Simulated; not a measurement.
**CH6MoN2O: one molecule under many settings**

Aim: run CH6MoN2O under a spread of inputs, and see what each costs and gives.

The runs use an electronic-structure code, Gaussian basis; the settings change from run to run.

2 further runs of the same task are left out: 2 for a known fault of the program.

### Step 1. The molecule

The geometry comes from an earlier relaxation with PBE0-D4 in a triple-zeta def2 set; it is a stationary point, not always the lowest conformer. Mo takes a core potential in def2 sets; no spin-orbit term is included.

SMILES `[CH3][Mo](=[NH])(=[NH])[OH]`, 11 atoms, charge 0, spin multiplicity 1.

Atoms are counted from 1 here; the program's logs count them from 0.

Bond lengths: C1–Mo2 2.112 Å, C1–H6 1.090 Å, C1–H7 1.094 Å, C1–H8 1.093 Å, Mo2–N3 1.725 Å, Mo2–N4 1.727 Å, Mo2–O5 1.892 Å, N3–H9 1.010 Å, N4–H10 1.011 Å, O5–H11 0.960 Å. Angles: Mo2–C1–H6 111.8°, Mo2–C1–H7 108.3°, Mo2–C1–H8 108.8°, H6–C1–H7 109.0°, H6–C1–H8 109.0°, H7–C1–H8 110.0°, C1–Mo2–N3 103.8°, C1–Mo2–N4 104.0°, C1–Mo2–O5 110.8°, N3–Mo2–N4 112.1°, N3–Mo2–O5 112.2°, N4–Mo2–O5 113.2°, Mo2–N3–H9 156.5°, Mo2–N4–H10 151.7°, Mo2–O5–H11 121.6°.

### Step 2. wB97/def2-TZVPP

This run has atoms shaken by 0.08 Å, a point charge of 2.00 e beside it, relativity set to scalar, high accuracy.

in.yaml reads:

```yaml
crystal:
  periodic: [false, false, false]
  atoms:
    - {symbol: C, position_ang: [-1.689252, 0.393447, 0.482915]}
    - {symbol: Mo, position_ang: [0.311955, -0.231923, -0.139188]}
    - {symbol: N, position_ang: [1.322887, -0.245699, 1.469376]}
    - {symbol: N, position_ang: [1.042255, 0.820734, -1.282850]}
    - {symbol: O, position_ang: [0.357494, -1.916633, -0.852885]}
    - {symbol: H, position_ang: [-1.470242, 1.331708, 1.000137]}
    - {symbol: H, position_ang: [-1.928711, -0.365287, 1.029611]}
    - {symbol: H, position_ang: [-2.162662, 0.543684, -0.341062]}
    - {symbol: H, position_ang: [2.113777, -0.074066, 2.121459]}
    - {symbol: H, position_ang: [1.613328, 1.652449, -1.371947]}
    - {symbol: H, position_ang: [0.497597, -2.076664, -1.677762]}
basis:
  gaussian: {orbitals: def2-TZVPP, point_charges: [{charge: 2.00, position_ang: [5.716, -0.995, -0.990]}]}
hamiltonian: {xc: {name: wB97}, pseudopotentials: {relativity: scalar}}
accuracy: high
```

Started as:

```bash
$ dft run in.yaml --threads 4 --pin off --events-out ev --progress --plain --max-ram 10444MiB
```

The log of the run:

```text
Functional definition: wB97
  name "wB97"
  cite "Chai & Head-Gordon, J. Chem. Phys. 128, 084106 (2008) doi:10.1063/1.2834918"
  cite "Becke, J. Chem. Phys. 107, 8554 (1997) doi:10.1063/1.475007"
  parameter omega = 0.4/bohr
  parameter cx1 = 1.13116
  parameter cx2 = -2.74915
  parameter cx3 = 12.0900
  parameter cx4 = -5.71642
  parameter css1 = -2.55352
  parameter css2 = 11.8926
  parameter css3 = -26.9452
  parameter css4 = 17.0927
  parameter cos1 = 3.99051
  parameter cos2 = -17.0066
  parameter cos3 = 1.07292
  parameter cos4 = 8.88211
  # The coefficients of nought are those of the uniform gas.
  exchange = spin_sum(e_x_unif_sr(omega)*poly(b97_u_x, 1, cx1, cx2, cx3, cx4)) + exact_x_lr(omega)
  correlation = spin_sum(e_c_pw_same_spin*poly(b97_u_same, 1, css1, css2, css3, css4))
      + integral(e_c_pw_opposite_spin*poly(b97_u_opposite, 1, cos1, cos2, cos3, cos4))
4635 factors; integrals over basis functions are off by at most 1.6e-7 eV
826 factors; integrals over basis functions are off by at most 2.5e-9 eV
mean field evaluation 1: about -8002.6924 eV, gradient 1.0e2 eV
mean field evaluation 2: about -7925.7001 eV, gradient 2.4e2 eV
mean field evaluation 4: about -8021.6166 eV, gradient 1.4e1 eV
mean field evaluation 8: about -8021.9744 eV, gradient 8.2e-1 eV
mean field evaluation 16: about -8021.9766 eV, gradient 9.1e-4 eV
mean field evaluation 32: about -8021.9766 eV, gradient 1.2e-7 eV
mean field -8021.97663760 eV, -294.8022039407 hartree, gradient 5.1e-8 eV, S^2 0.000000; 0 other end points of the search recorded, 0 dependent functions left out
reference -8021.97663540 eV, -294.8022038598 hartree; 24, 24 occupied and 240, 240 virtual orbitals, 4635 factors
Total energy: -8021.97663540 eV, -294.8022038598 hartree
Relativity: scalar
```

Wall time 32 s (4 threads of Arm Neoverse V2, shared host); peak memory 2.5 GiB.

### Step 3. wB97M-V/ANO-RCC-VTZP

in.yaml reads:

```yaml
crystal:
  periodic: [false, false, false]
  atoms:
    - {symbol: C, position_ang: [-1.523221, 0.372768, 0.434527]}
    - {symbol: Mo, position_ang: [0.419359, -0.256127, -0.103370]}
    - {symbol: N, position_ang: [1.276490, -0.274327, 1.393070]}
    - {symbol: N, position_ang: [0.983695, 0.988114, -1.159245]}
    - {symbol: O, position_ang: [0.369977, -1.961367, -0.921377]}
    - {symbol: H, position_ang: [-1.511309, 1.343441, 0.931027]}
    - {symbol: H, position_ang: [-1.948501, -0.369738, 1.115492]}
    - {symbol: H, position_ang: [-2.133539, 0.442793, -0.470053]}
    - {symbol: H, position_ang: [1.998012, -0.014416, 2.050405]}
    - {symbol: H, position_ang: [1.616049, 1.743770, -1.386859]}
    - {symbol: H, position_ang: [0.518486, -2.071910, -1.863117]}
basis:
  gaussian: {orbitals: ANO-RCC-VTZP}
hamiltonian: {xc: {name: wB97M-V}}
```

The command is unchanged.

The log of the run (excerpt; [...] marks lines left out):

```text
Functional definition: wB97M-V
  name "wB97M-V"
  cite "Mardirossian & Head-Gordon, J. Chem. Phys. 144, 214110 (2016) doi:10.1063/1.4952647"
  cite "Becke, J. Chem. Phys. 107, 8554 (1997) doi:10.1063/1.475007"
  cite "Vydrov & Van Voorhis, J. Chem. Phys. 133, 244103 (2010) doi:10.1063/1.3521275"
  # Of w^i u^j: cxij and so on, Table III.
[...]
  gx(w, u) = 1 - cx + cx01*u + cx10*w
  gss(w, u) = css00 + css04*u^4 + css10*w + css20*w^2 + css43*w^4*u^3
  gos(w, u) = cos00 + cos10*w + (cos20 + cos21*u)*w^2 + (cos60 + cos61*u)*w^6
[...]
      + integral(e_c_pw_mod_opposite_spin*gos(b97_w_opposite, b97_u_opposite)) + vv10(b, c)
1921 factors; their error is unknown
442 factors; integrals over basis functions are off by at most 5.4e-6 eV
[...]
mean field -116321.24162926 eV, -4274.7267845059 hartree, gradient 8.7e-5 eV, S^2 0.000000; 0 other end points of the search recorded, 0 dependent functions left out
reference -116321.24171619 eV, -4274.7267877004 hartree; 38, 38 occupied and 234, 234 virtual orbitals, 1921 factors
Total energy: -116321.24171619 eV, -4274.7267877004 hartree
Relativity: scalar
```

It took 23 s on 4 threads of Arm Neoverse V2, shared host; peak memory 1.2 GiB.

### Step 4. PBE0/ANO-RCC-VTZP

Set apart from the defaults: the search for lower states set to light.

Edit in.yaml of step 3 so:

```diff
@@ -16,2 +16,3 @@
   gaussian: {orbitals: ANO-RCC-VTZP}
-hamiltonian: {xc: {name: wB97M-V}}
+hamiltonian: {xc: {name: PBE0}}
+scf: {lower_state_search: light}
```

The command is unchanged.

The log of the run:

```text
Functional definition: PBE0
  name "PBE0"
  cite "Adamo & Barone, J. Chem. Phys. 110, 6158 (1999) doi:10.1063/1.478522"
  cite "Perdew, Burke & Ernzerhof, Phys. Rev. Lett. 77, 3865 (1996) doi:10.1103/PhysRevLett.77.3865"
  parent pbe
  parameter a = 0.25
  parameter kappa = 0.804
  parameter beta = 0.06672455060314922
  exchange = (1 - a)*pbe_x(kappa = kappa, mu = beta*pi^2/3) + a*exact_x
  correlation = pbe_c(beta = beta)
1993 factors; their error is unknown
mean field evaluation 1: about -116294.2091 eV, gradient 1.1e2 eV
mean field evaluation 2: about -116163.4054 eV, gradient 3.0e2 eV
mean field evaluation 4: about -116315.5235 eV, gradient 2.7e1 eV
mean field evaluation 8: about -116316.8187 eV, gradient 4.0e-1 eV
mean field evaluation 16: about -116317.0705 eV, gradient 5.7e-4 eV
mean field -116317.07046154 eV, -4274.5734969193 hartree, gradient 7.2e-5 eV, S^2 0.000000; 0 other end points of the search recorded, 0 dependent functions left out
reference -116317.07051178 eV, -4274.5734987658 hartree; 38, 38 occupied and 234, 234 virtual orbitals, 1993 factors
Total energy: -116317.07051178 eV, -4274.5734987658 hartree
Relativity: scalar
```

Wall time 7.5 s (4 threads of Arm Neoverse V2, shared host); peak memory 0.9 GiB.

### Step 5. B97/def2-mTZVP

Options: charge +1, multiplicity 2, a point charge of 2.00 e beside it, high accuracy.

Edit in.yaml of step 4 so:

```diff
@@ -15,4 +15,7 @@
 basis:
-  gaussian: {orbitals: ANO-RCC-VTZP}
-hamiltonian: {xc: {name: PBE0}}
-scf: {lower_state_search: light}
+  gaussian: {orbitals: def2-mTZVP, point_charges: [{charge: 2.00, position_ang: [6.015, -0.789, 0.784]}]}
+total_charge: 1
+magnetization: {spin_polarized: true, initial_magnetization: 1}
+hamiltonian: {xc: {name: B97}}
+accuracy: high
+output: {forces: true}
```

Launched as before.

The log of the run (excerpt; [...] marks lines left out):

```text
Functional definition: B97
  name "B97"
  cite "Becke, J. Chem. Phys. 107, 8554 (1997) doi:10.1063/1.475007"
[...]
      + integral(e_c_pw_opposite_spin*poly(b97_u_opposite, cos0, cos1, cos2))
2702 factors; integrals over basis functions are off by at most 6.9e-9 eV
[...]
mean field -8004.99904589 eV, -294.1782889531 hartree, gradient 8.2e-8 eV, S^2 0.791060; 7 other end points of the search recorded, 0 dependent functions left out
[...]
reference -8004.99905052 eV, -294.1782891234 hartree; 24, 23 occupied and 108, 109 virtual orbitals, 2702 factors
Total energy: -8004.99905052 eV, -294.1782891234 hartree
Atom 0 at    -1.523221     0.372768     0.434527 Å, force    -1.783912    -0.253185     0.292676 eV/Å
Atom 1 at     0.419359    -0.256127    -0.103370 Å, force    -2.856243    -0.391296    -1.692801 eV/Å
Atom 2 at     1.276490    -0.274327     1.393070 Å, force     1.664096    -0.454015     1.657327 eV/Å
Atom 3 at     0.983695     0.988114    -1.159245 Å, force     1.103826    -0.198280    -0.545505 eV/Å
Atom 4 at     0.369977    -1.961367    -0.921377 Å, force     0.293794     0.751477     0.969108 eV/Å
Atom 5 at    -1.511309     1.343441     0.931027 Å, force     0.746723     0.358188     0.128963 eV/Å
Atom 6 at    -1.948501    -0.369738     1.115492 Å, force     0.171901    -0.235831     0.022480 eV/Å
Atom 7 at    -2.133539     0.442793    -0.470053 Å, force     0.239912    -0.169390    -0.373237 eV/Å
Atom 8 at     1.998012    -0.014416     2.050405 Å, force    -0.020797     0.220049     0.570444 eV/Å
Atom 9 at     1.616049     1.743770    -1.386859 Å, force    -0.142749     0.764107    -0.306538 eV/Å
Atom 10 at     0.518486    -2.071910    -1.863117 Å, force    -0.064485    -0.222303    -0.765980 eV/Å
Dipole moment:    -0.443742     0.575288    -0.102989 e Å
```

Run time: 66 s. Hardware: 4 threads of Arm Neoverse V2, shared host; peak memory 1.5 GiB.

Largest force 3.343 eV/Å, ⟨S²⟩ 0.791.

### Step 6. B97/def2-mTZVPP

Options: density fitting with def2-universal-jkfit, a grid of angular degree 23.

Edit in.yaml of step 5 so:

```diff
@@ -15,7 +15,4 @@
 basis:
-  gaussian: {orbitals: def2-mTZVP, point_charges: [{charge: 2.00, position_ang: [6.015, -0.789, 0.784]}]}
-total_charge: 1
-magnetization: {spin_polarized: true, initial_magnetization: 1}
+  gaussian: {orbitals: def2-mTZVPP, fitting: {mean_field: def2-universal-jkfit}, final_grid: {core_spheres: 8, valence_spheres: 7, degree: 23}}
 hamiltonian: {xc: {name: B97}}
-accuracy: high
 output: {forces: true}
```

The command is unchanged.

The log of the run (excerpt; [...] marks lines left out):

```text
Functional definition: B97
  name "B97"
  cite "Becke, J. Chem. Phys. 107, 8554 (1997) doi:10.1063/1.475007"
[...]
      + integral(e_c_pw_opposite_spin*poly(b97_u_opposite, cos0, cos1, cos2))
669 factors; integrals over basis functions are off by at most 1.2e0 eV
[...]
mean field -8019.55953943 eV, -294.7133772212 hartree, gradient 1.9e-5 eV, S^2 0.000000; 0 other end points of the search recorded, 0 dependent functions left out
[...]
reference -8019.55958761 eV, -294.7133789919 hartree; 24, 24 occupied and 130, 130 virtual orbitals, 669 factors
Total energy: -8019.55958761 eV, -294.7133789919 hartree
Atom 0 at    -1.523221     0.372768     0.434527 Å, force    -0.253408     0.085247     0.076549 eV/Å
Atom 1 at     0.419359    -0.256127    -0.103370 Å, force    -0.524222    -0.147146    -0.113765 eV/Å
Atom 2 at     1.276490    -0.274327     1.393070 Å, force     0.459723    -0.153166     1.038732 eV/Å
Atom 3 at     0.983695     0.988114    -1.159245 Å, force     0.241372     0.762568    -0.782511 eV/Å
Atom 4 at     0.369977    -1.961367    -0.921377 Å, force    -0.027253    -0.779098    -0.177792 eV/Å
Atom 5 at    -1.511309     1.343441     0.931027 Å, force    -0.027945     0.077951     0.041464 eV/Å
Atom 6 at    -1.948501    -0.369738     1.115492 Å, force    -0.052810    -0.042828     0.052275 eV/Å
Atom 7 at    -2.133539     0.442793    -0.470053 Å, force    -0.067136     0.015120    -0.053274 eV/Å
Atom 8 at     1.998012    -0.014416     2.050405 Å, force     0.116120     0.088804     0.028105 eV/Å
Atom 9 at     1.616049     1.743770    -1.386859 Å, force     0.118711     0.086293     0.040124 eV/Å
Atom 10 at     0.518486    -2.071910    -1.863117 Å, force     0.016848     0.006256    -0.149906 eV/Å
Dipole moment:     0.189837     0.215719    -0.161642 e Å
```

Run time: 1.2 s. Hardware: 4 threads of Arm Neoverse V2, shared host.

Largest force 1.146 eV/Å, dipole 1.58 D.

### Step 7. B97/def2-mTZVPP

Options: coordinates scaled by 1.12.

in.yaml reads:

```yaml
crystal:
  periodic: [false, false, false]
  atoms:
    - {symbol: C, position_ang: [-1.706007, 0.417500, 0.486670]}
    - {symbol: Mo, position_ang: [0.469682, -0.286862, -0.115775]}
    - {symbol: N, position_ang: [1.429669, -0.307246, 1.560239]}
    - {symbol: N, position_ang: [1.101738, 1.106688, -1.298355]}
    - {symbol: O, position_ang: [0.414374, -2.196731, -1.031942]}
    - {symbol: H, position_ang: [-1.692667, 1.504654, 1.042750]}
    - {symbol: H, position_ang: [-2.182321, -0.414107, 1.249351]}
    - {symbol: H, position_ang: [-2.389564, 0.495928, -0.526459]}
    - {symbol: H, position_ang: [2.237773, -0.016146, 2.296454]}
    - {symbol: H, position_ang: [1.809975, 1.953023, -1.553282]}
    - {symbol: H, position_ang: [0.580704, -2.320539, -2.086691]}
basis:
  gaussian: {orbitals: def2-mTZVPP}
hamiltonian: {xc: {name: B97}}
output: {forces: true}
```

Launched as before.

The log of the run (excerpt; [...] marks lines left out):

```text
Functional definition: B97
  name "B97"
  cite "Becke, J. Chem. Phys. 107, 8554 (1997) doi:10.1063/1.475007"
[...]
      + integral(e_c_pw_opposite_spin*poly(b97_u_opposite, cos0, cos1, cos2))
1349 factors; their error is unknown
[...]
mean field -8016.19444768 eV, -294.5897123803 hartree, gradient 1.5e-5 eV, S^2 0.000000; 0 other end points of the search recorded, 0 dependent functions left out
[...]
reference -8016.19449461 eV, -294.5897141050 hartree; 24, 24 occupied and 130, 130 virtual orbitals, 1349 factors
Total energy: -8016.19449461 eV, -294.5897141050 hartree
Atom 0 at    -1.706007     0.417500     0.486670 Å, force    -0.876463     0.267415     0.255685 eV/Å
Atom 1 at     0.469682    -0.286862    -0.115775 Å, force     3.350507     2.312740     0.568124 eV/Å
Atom 2 at     1.429669    -0.307246     1.560239 Å, force    -0.739903     0.623487    -2.582695 eV/Å
Atom 3 at     1.101738     1.106688    -1.298355 Å, force    -0.128321    -1.623650     2.433609 eV/Å
Atom 4 at     0.414374    -2.196731    -1.031942 Å, force     0.610826     2.017690    -2.309697 eV/Å
Atom 5 at    -1.692667     1.504654     1.042750 Å, force     0.029041    -2.744051    -1.410497 eV/Å
Atom 6 at    -2.182321    -0.414107     1.249351 Å, force     1.215500     2.040236    -1.914825 eV/Å
Atom 7 at    -2.389564     0.495928    -0.526459 Å, force     1.735487    -0.223291     2.501846 eV/Å
Atom 8 at     2.237773    -0.016146     2.296454 Å, force    -2.496596    -0.758555    -2.551200 eV/Å
Atom 9 at     1.809975     1.953023    -1.553282 Å, force    -2.106091    -2.736454     1.081683 eV/Å
Atom 10 at     0.580704    -2.320539    -2.086691 Å, force    -0.593988     0.824432     3.927968 eV/Å
Dipole moment:     0.195046     0.321661    -0.113228 e Å
```

Run time: 4.2 s. Hardware: 4 threads of Arm Neoverse V2, shared host.

Largest force 4.111 eV/Å, dipole 1.89 D.

### Step 8. BLYP/x2c-TZVPPall

Options: atoms shaken by 0.03 Å, a point charge of 0.50 e beside it.

in.yaml reads:

```yaml
crystal:
  periodic: [false, false, false]
  atoms:
    - {symbol: C, position_ang: [-1.560793, 0.334831, 0.399071]}
    - {symbol: Mo, position_ang: [0.402033, -0.259547, -0.113864]}
    - {symbol: N, position_ang: [1.253287, -0.217740, 1.397357]}
    - {symbol: N, position_ang: [0.996198, 0.974755, -1.198528]}
    - {symbol: O, position_ang: [0.351613, -1.957543, -0.934744]}
    - {symbol: H, position_ang: [-1.483130, 1.362241, 0.972038]}
    - {symbol: H, position_ang: [-1.927600, -0.355872, 1.167728]}
    - {symbol: H, position_ang: [-2.105936, 0.451537, -0.457706]}
    - {symbol: H, position_ang: [2.031830, -0.019815, 1.972723]}
    - {symbol: H, position_ang: [1.564843, 1.728529, -1.440104]}
    - {symbol: H, position_ang: [0.493870, -2.114664, -1.894304]}
basis:
  gaussian: {orbitals: x2c-TZVPPall, point_charges: [{charge: 0.50, position_ang: [5.617, -0.754, -0.929]}]}
hamiltonian: {xc: {name: BLYP}}
output: {forces: true}
```

Same command.

The log of the run (excerpt; [...] marks lines left out):

```text
Functional definition: BLYP
  name "BLYP"
  cite "Becke, Phys. Rev. A 38, 3098 (1988) doi:10.1103/PhysRevA.38.3098"
  cite "Lee, Yang & Parr, Phys. Rev. B 37, 785 (1988) doi:10.1103/PhysRevB.37.785"
[...]
1526 factors; their error is unknown
[...]
mean field -116337.75757217 eV, -4275.3337342128 hartree, gradient 6.1e-5 eV, S^2 0.000000; 0 other end points of the search recorded, 0 dependent functions left out
[...]
reference -116337.75801399 eV, -4275.3337504494 hartree; 38, 38 occupied and 249, 249 virtual orbitals, 1526 factors
Total energy: -116337.75801399 eV, -4275.3337504494 hartree
Relativity: scalar
Atom 0 at    -1.560793     0.334831     0.399071 Å, force     1.792543     1.871001     3.685441 eV/Å
Atom 1 at     0.402033    -0.259547    -0.113864 Å, force    -0.339109     0.406544    -0.371436 eV/Å
Atom 2 at     1.253287    -0.217740     1.397357 Å, force    -0.284940    -0.564540     0.178820 eV/Å
Atom 3 at     0.996198     0.974755    -1.198528 Å, force    -1.201328    -1.096413     0.012073 eV/Å
Atom 4 at     0.351613    -1.957543    -0.934744 Å, force     0.147745    -1.107656    -0.885133 eV/Å
Atom 5 at    -1.483130     1.362241     0.972038 Å, force    -0.174500    -1.582280    -1.136470 eV/Å
Atom 6 at    -1.927600    -0.355872     1.167728 Å, force    -0.274398    -0.212781    -0.351867 eV/Å
Atom 7 at    -2.105936     0.451537    -0.457706 Å, force    -1.820452     0.159722    -2.144031 eV/Å
Atom 8 at     2.031830    -0.019815     1.972723 Å, force     1.000792     0.360588     0.971321 eV/Å
Atom 9 at     1.564843     1.728529    -1.440104 Å, force     1.292583     1.654795    -0.529373 eV/Å
Atom 10 at     0.493870    -2.114664    -1.894304 Å, force    -0.116171     0.120039     0.565698 eV/Å
Dipole moment:    -0.000040     0.151413    -0.173419 e Å
```

It took 4.1 s on 4 threads of Arm Neoverse V2, shared host.

Largest force 4.505 eV/Å, dipole 1.11 D.

### Step 9. The runs in one table

```csv
level,charge,multiplicity,geometry,functions,energy (eV),time
wB97/def2-TZVPP,0,1,"shaken, point charge",264,-8021.977,32 s
wB97M-V/ANO-RCC-VTZP,0,1,relaxed,272,-116321.242,23 s
PBE0/ANO-RCC-VTZP,0,1,relaxed,272,-116317.071,7.5 s
B97/def2-mTZVP,1,2,"relaxed, point charge",132,-8004.999,66 s
B97/def2-mTZVPP,0,1,relaxed,154,-8019.560,1.2 s
B97/def2-mTZVPP,0,1,scaled,154,-8016.194,4.2 s
BLYP/x2c-TZVPPall,0,1,"shaken, point charge",287,-116337.758,4.1 s
```

### Step 10. Outcome

| quantity | value |
| --- | --- |
| runs | 7 |
| quickest | B97/def2-mTZVPP, 1.2 s |
| slowest | B97/def2-mTZVP, 66 s |
| spread of total energies, same state and geometry | 108301.7 eV |

In words: B97/def2-mTZVP took 55 times as long as B97/def2-mTZVPP. The jobs differ in tasks and options as well as level. Total energies at one charge and spin differ by 108302 eV between levels, so only differences within one level mean anything. Some of these runs are scalar-relativistic and others not, which shifts the totals of all-electron atoms past neon by eV; core potentials, where a basis has them, take the core out of the total altogether. At the PBE0-D4/def2-TZVP geometry and in the same state, runs without warnings or point charges leave forces up to 1.15 eV/Å (B97/def2-mTZVPP), against 4.1 eV/Å where the atoms were moved.
